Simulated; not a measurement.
# Cis-Cu(NH3)2(malonaldehydate)2 (C₆H₁₂CuN₂O₄): structure and electronic state

Aim: characterise cis-Cu(NH3)2(malonaldehydate)2 (C₆H₁₂CuN₂O₄) as a doublet: its structure, frontier levels and distribution of charge and spin.

Program: an electronic-structure code, Gaussian basis. Level of theory: UKS PBE0-D4/def2-TZVP. These are calculated values, not measurements.

The runs, in order: a search for the lowest solution at PBE-D4/def2-SVP; a single point at PBE0-D4/def2-TZVP.

1 further run of the same task is left out (set aside as unsound or not needed).

### Step 1. The geometry

The geometry is that of the doublet, from an earlier relaxation (PBE-D4/def2-SVP).

25 atoms, charge 0, spin multiplicity 2.

Atoms are counted from 1 here; the program's logs count them from 0.

Bond lengths: C1–C2 1.411 Å, C1–O10 1.268 Å, C1–H20 1.121 Å, C2–C3 1.409 Å, C2–H21 1.099 Å, C3–O11 1.269 Å, C3–H22 1.120 Å, C4–C5 1.402 Å, C4–O12 1.279 Å, C4–H23 1.121 Å, C5–C6 1.426 Å, C5–H24 1.101 Å, C6–O13 1.255 Å, C6–H25 1.129 Å, Cu7–N8 2.325 Å, Cu7–N9 2.067 Å, Cu7–O10 2.012 Å, Cu7–O11 2.006 Å and more. Angles: C2–C1–O10 128.4°, C2–C1–H20 116.1°, O10–C1–H20 115.5°, C1–C2–C3 124.0°, C1–C2–H21 118.0°, C3–C2–H21 118.0°, C2–C3–O11 128.4°, C2–C3–H22 116.2°, O11–C3–H22 115.4°, C5–C4–O12 129.6°, C5–C4–H23 115.6°, O12–C4–H23 114.7°, C4–C5–C6 126.1°, C4–C5–H24 116.7°, C6–C5–H24 117.2°, C5–C6–O13 127.8°, C5–C6–H25 114.4°, O13–C6–H25 117.8° and more.

No spin-orbit coupling is included.

Bonds by kind at the end (by distance):

| bond | count | shortest (Å) | longest (Å) |
| --- | --- | --- | --- |
| Cu–O | 4 | 2.006 | 2.353 |
| C–C | 4 | 1.402 | 1.426 |
| C–O | 4 | 1.255 | 1.279 |
| Cu–N | 2 | 2.067 | 2.325 |
| C–H | 6 | 1.099 | 1.129 |
| H–N | 6 | 1.026 | 1.031 |

### Step 2. Searching for the lowest solution, PBE-D4/def2-SVP

start.molden holds the orbitals of an earlier run on this state, given as this run's starting guess.

The input, in.yaml:

```yaml
crystal:
  periodic: [false, false, false]
  atoms:
    - {symbol: C, position_ang: [-2.329920, 0.922245, 0.052323]}
    - {symbol: C, position_ang: [-1.987008, 2.287098, -0.052207]}
    - {symbol: C, position_ang: [-0.684757, 2.789776, 0.139669]}
    - {symbol: C, position_ang: [0.249369, -2.626642, -0.571496]}
    - {symbol: C, position_ang: [0.002245, -2.285529, -1.908669]}
    - {symbol: C, position_ang: [0.164840, -0.993254, -2.488949]}
    - {symbol: Cu, position_ang: [0.425224, 0.142019, 0.416702]}
    - {symbol: N, position_ang: [0.189525, -0.279353, 2.691335]}
    - {symbol: N, position_ang: [2.469595, 0.314821, 0.166486]}
    - {symbol: O, position_ang: [-1.573305, -0.061527, 0.309957]}
    - {symbol: O, position_ang: [0.375725, 2.146911, 0.411065]}
    - {symbol: O, position_ang: [0.620303, -1.887652, 0.403950]}
    - {symbol: O, position_ang: [0.565310, 0.056931, -1.930199]}
    - {symbol: H, position_ang: [0.334661, -1.295272, 2.608712]}
    - {symbol: H, position_ang: [-0.808958, -0.154753, 2.901895]}
    - {symbol: H, position_ang: [0.711542, 0.046192, 3.514519]}
    - {symbol: H, position_ang: [3.032190, -0.482339, 0.485176]}
    - {symbol: H, position_ang: [2.869856, 1.193694, 0.514908]}
    - {symbol: H, position_ang: [2.468016, 0.332657, -0.864137]}
    - {symbol: H, position_ang: [-3.411545, 0.672383, -0.099977]}
    - {symbol: H, position_ang: [-2.787649, 3.003614, -0.284210]}
    - {symbol: H, position_ang: [-0.565079, 3.900106, 0.052596]}
    - {symbol: H, position_ang: [0.103785, -3.707793, -0.311756]}
    - {symbol: H, position_ang: [-0.339248, -3.095304, -2.571141]}
    - {symbol: H, position_ang: [-0.094707, -0.939029, -3.586531]}
basis:
  gaussian: {orbitals: def2-SVP, initial_orbitals: start.molden}
magnetization: {spin_polarized: true, initial_magnetization: 1}
hamiltonian: {xc: pbe, dispersion: d4}
output: {orbitals: {seedname: orbitals}}
```

The run is started by

```sh
> dft run in.yaml --threads 2 --pin off --events-out ev --progress --plain --max-ram 32768MiB --backend cuda --devices 0, --max-vram 18GiB
```

Output:

```text
Functional definition: PBE
  name "PBE"
  cite "Perdew, Burke & Ernzerhof, Phys. Rev. Lett. 77, 3865 (1996) doi:10.1103/PhysRevLett.77.3865"
  parent pbe
  parameter kappa = 0.804
  parameter beta = 0.06672455060314922
  exchange = pbe_x(kappa = kappa, mu = beta*pi^2/3)
  correlation = pbe_c(beta = beta)
2944 factors; their error is unknown
mean field evaluation 1: about -61933.0872 eV, gradient 1.4e2 eV
mean field evaluation 2: about -61988.5902 eV, gradient 1.0e2 eV
mean field evaluation 4: about -62129.1565 eV, gradient 5.0e1 eV
mean field evaluation 8: about -62179.9199 eV, gradient 2.3e1 eV
mean field evaluation 16: about -62182.0624 eV, gradient 1.1e-4 eV
mean field evaluation 32: about -62182.2034 eV, gradient 3.6e-2 eV
mean field evaluation 64: about -62181.4036 eV, gradient 3.4e0 eV
mean field -62182.06238986 eV, -2285.1486443117 hartree, gradient 2.4e-5 eV, S^2 0.751195; 7 other end points of the search recorded, 0 dependent functions left out
reference -62182.06246125 eV, -2285.1486469353 hartree; 62, 61 occupied and 197, 198 virtual orbitals, 2944 factors
Total energy: -62182.86934031 eV, -2285.1782991939 hartree
```

It took 16 s on 1 × H100 (card shared with other runs) with 2 threads of AMD EPYC 7R13, shared host; peak host memory 0.94 GiB.

HOMO -3.92 eV, LUMO -3.43 eV (over both spins); ⟨S²⟩ 0.751 (pure: 0.75).

### Step 3. Single point, PBE0-D4/def2-TZVP

in.yaml: that of step 2 with these lines changed.

```diff
@@ -29,5 +29,6 @@
 basis:
-  gaussian: {orbitals: def2-SVP, initial_orbitals: start.molden}
+  gaussian: {orbitals: def2-TZVP, fitting: {mean_field: def2-universal-jkfit}, initial_orbitals: start.molden}
 magnetization: {spin_polarized: true, initial_magnetization: 1}
-hamiltonian: {xc: pbe, dispersion: d4}
+hamiltonian: {xc: pbe0, dispersion: d4}
+scf: {omitted_lower_state_checks: [starts]}
 output: {orbitals: {seedname: orbitals}}
```

Same command.

Output, shortened:

```text
Functional definition: PBE0
  name "PBE0"
  cite "Adamo & Barone, J. Chem. Phys. 110, 6158 (1999) doi:10.1063/1.478522"
  cite "Perdew, Burke & Ernzerhof, Phys. Rev. Lett. 77, 3865 (1996) doi:10.1103/PhysRevLett.77.3865"
  parent pbe
[...]
1392 factors; integrals over basis functions are off by at most 8.7e-1 eV
[...]
mean field -62208.57623170 eV, -2286.1230100277 hartree, gradient 2.5e-5 eV, S^2 0.752313; 0 other end points of the search recorded, 0 dependent functions left out
reference -62208.57628066 eV, -2286.1230118269 hartree; 62, 61 occupied and 427, 428 virtual orbitals, 1392 factors
Total energy: -62209.27698118 eV, -2286.1487620959 hartree
Checks for a lower state left out: starts
```

It took 11 s on 1 × H100 (card shared with other runs) with 2 threads of AMD EPYC 7R13, shared host; peak host memory 1 GiB.

From the report: HOMO -5.97 eV, LUMO -2.01 eV (over both spins); ⟨S²⟩ 0.752 (pure: 0.75).

Mulliken charges, from this run's orbitals:

C1 0.19; C2 -0.29; C3 0.19; C4 0.14; C5 -0.23; C6 0.14; Cu7 0.46; N8 -0.67; N9 -0.55; O10 -0.35; O11 -0.37; O12 -0.43; O13 -0.43; H14 0.27; H15 0.26; H16 0.25; H17 0.27; H18 0.27; H19 0.29; H20 0.10; H21 0.12; H22 0.10; H23 0.09; H24 0.11; H25 0.08

Mulliken spin populations:

C1 -0.01; C2 0.00; C3 -0.01; C4 0.00; C5 0.00; C6 0.00; Cu7 0.70; N8 0.00; N9 0.08; O10 0.07; O11 0.07; O12 0.07; O13 0.00; H14 0.00; H15 0.00; H16 0.00; H17 0.00; H18 0.00; H19 0.00; H20 0.01; H21 0.00; H22 0.01; H23 0.01; H24 0.00; H25 0.00

Largest Mayer bond orders: C6–O13 1.70; C1–O10 1.55; C3–O11 1.55; C4–O12 1.54; C4–C5 1.43; C2–C3 1.37; C1–C2 1.35; C5–C6 1.26; C6–H25 0.97; C1–H20 0.97.

### Step 4. Results

| quantity | value |
| --- | --- |
| point group | C1 |
| near neighbours of the metal | N 2.33, N 2.07, O 2.01, O 2.01, O 2.04, O 2.35 Å |
| HOMO, LUMO at PBE0-D4/def2-TZVP (over both spins) | -5.97, -2.01 eV |
| ⟨S²⟩ | 0.752 |
| charge on the metal (Mulliken, PBE0-D4/def2-TZVP) | +0.46 e |
| spin on the metal (Mulliken) | 0.70 |

**Reading.** The metal has 6 near neighbours by the distance rule, from 2.01 to 2.35 Å. Of 1 unpaired electron, 0.70 sit on the metal by Mulliken's count: the rest is spread on the ligands. No usable vibrations, so a minimum isn't proven. Whether this spin is the lowest isn't tested here. The point group is read from a loosely relaxed geometry; soft torsions can leave it below the true symmetry.
